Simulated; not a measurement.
# CrClO under changes of volume

One of the cells (16.348 Å³/atom); the others are scaled copies at fixed shape and fractional positions:

```xyz
6
Lattice="3.1901 0.0000 0.0000 0.0000 3.8666 0.0000 0.0000 0.0000 7.9525" Properties=species:S:1:pos:R:3 pbc="T T T"
Cr    1.5950    1.9333    7.1092
Cr    0.0000    0.0000    0.8433
Cl    1.5950    0.0000    2.5335
Cl    0.0000    1.9333    5.4190
O     0.0000    1.9333    0.4150
O     1.5950    0.0000    7.5375
```

The cell is a database's computed one.

| Property | Result |
| --- | --- |
| Program | unnamed code |
| Functional | PBEsol |
| Potentials or basis | built-in PAW |
| Cutoff | 420 eV (not typed: the program's choice for these potentials) |
| k mesh | 8 × 7 × 4 |
| Occupations | fermi-dirac, width 0.05 eV |
| Spin | collinear spin, ferromagnetic start |
| Starting moments | [3.0, 3.0, 0.0, 0.0, 0.0, 0.0] μB |

```csv
volume (Å³/atom),energy over the lowest point (meV/atom),pressure (GPa),gap on the mesh (eV),largest force (eV/Å)
15.368,8.96,5.0,0.67,0.407
15.694,?,?,?,?
16.021,0.00,-0.4,0.62,0.051
16.348,3.12,-2.6,0.59,0.247
16.675,10.59,-4.6,0.57,0.432
17.002,21.95,-6.4,0.54,0.603
17.329,36.79,-8.1,0.52,0.760
```

Question: What does the run at 15.694 Å³/atom give?

Answer: Energy over the lowest point 1.75 meV/atom; pressure 2.1 GPa; gap on the mesh 0.64 eV; largest force 0.171 eV/Å.

Worked out: A Birch-Murnaghan fit of order 3 (a polynomial in V^(-2/3)) to the other rows has its minimum at 15.97 Å³/atom with B0 = V·E''(V) = 119 GPa and B' = 4.5 at fixed shape and positions, which overstates the stiffness. It gives 1.76 meV/atom at 15.694 Å³/atom, against the run's 1.75, and -dE/dV = 2.2 GPa, against 2.1. A straight line through the other rows of the gap, of slope -1.26 eV per unit of ln V, gives 0.64 eV, against the run's 0.64.

Energies are extrapolated to zero smearing.

Caveats: odd divisions of the mesh miss points on the zone boundary, where band edges often lie, so the gap on the mesh can be too wide; only a ferromagnetic start was run, and an antiferromagnetic order may lie lower in energy; the PAW data sets come from PBE, with cores solved anew for the run's functional, which leaves a small shift of forces and pressure; this functional lacks dispersion, which binds the layers, so the pressure and a relaxed spacing across them are unreliable (some runs).

A mesh can miss the band edges.

Timing: 7 timed runs behind this (PBEsol single point; inputs of 6 atoms) needed 14 to 18 s of wall time each (median 15 s), on 2 threads of AMD EPYC 7R43 (Zen 3). Launch command: `dft run input.yaml --threads 2 --pin off --max-ram 5632MiB --backend cpu --events-out ev --progress --plain --runs-dir out`. The hosts were shared, so the times are rough. The program was a development build.
